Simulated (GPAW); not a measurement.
Here is a GPAW 26.7.0 calculation.

File run.py:

```python
from ase import Atoms
from ase.filters import FrechetCellFilter
from ase.io import write
from ase.optimize import BFGS
from ase.units import GPa
from gpaw import GPAW, PW, setup_paths

setup_paths.insert(0, '.')

atoms = Atoms(['Te', 'Se', 'Ti'],
              cell=[[3.6851279116, 0.0, 0.0],
                    [-1.8425639558, 3.1914143876, 0.0],
                    [0.0, 0.0, 6.6347506049]],
              scaled_positions=[[0.6666666667, 0.3333333333, 0.25166794],
                                [0.3333333333, 0.6666666667, 0.76961768],
                                [0.0, 0.0, 0.97871539]],
              pbc=True)

calc = GPAW(mode=PW(600),
            xc='PBEsol',
            kpts={'size': (6, 6, 3), 'gamma': True},
            occupations={'name': 'fermi-dirac', 'width': 0.05},
            nbands=24,
            convergence={'density': 1e-05, 'forces': 0.0001},
            maxiter=150,
            txt='gpaw.txt')
atoms.calc = calc
opt = BFGS(FrechetCellFilter(atoms, scalar_pressure=10 * GPa), trajectory='relax.traj', logfile='-')
done = opt.run(fmax=0.02, steps=60)
calc.write('gs.gpw')
write('result.traj', atoms)
print('Converged:', done)
print('Cell:', atoms.cell.cellpar().round(4))
print('Volume:', round(atoms.get_volume(), 4))
print(atoms.get_scaled_positions().round(5))
```

Potentials or basis: PAW data sets generated in the run's folder for this functional, pw.

Run with:

```bash
$ gpaw-setup -f PBEsol Se Te Ti
$ OMP_NUM_THREADS=1 python run.py
```

Q: What does it give for the space group after relaxing (to 0.05 Å)?

A: P3m1 (No. 156).

Q: What does it give for the band gap on the k mesh?

A: None (metal or under the smearing width).

Q: Estimate the relaxed volume.

A: 19.67 Å³/atom.

Final structure:
```cif
data_structure
_symmetry_space_group_name_H-M 'P 1'
_symmetry_Int_Tables_number 1
_cell_length_a 3.4190
_cell_length_b 3.4190
_cell_length_c 5.8293
_cell_angle_alpha 90.000
_cell_angle_beta 90.000
_cell_angle_gamma 120.000
_cell_volume 59.01
loop_
_atom_site_label
_atom_site_type_symbol
_atom_site_fract_x
_atom_site_fract_y
_atom_site_fract_z
_atom_site_occupancy
Te1 Te 0.66667 0.33333 0.29382 1
Se1 Se 0.33333 0.66667 0.72514 1
Ti1 Ti 0.00000 0.00000 0.98104 1
```

Caveat: the real-space grid changes only in steps as the cell moves; the volume moved by over 15 % at a fixed basis, so the end points are rough; this functional lacks dispersion, which binds the layers, so the pressure and a relaxed spacing across them are unreliable. The run has no spin-orbit coupling, so splittings on Te are missing.

Timing: the PBEsol cell relaxation behind this (3 atoms in its input) took 3.3 min of wall time on one thread of Arm Neoverse V2. The host was shared, so the time is rough.
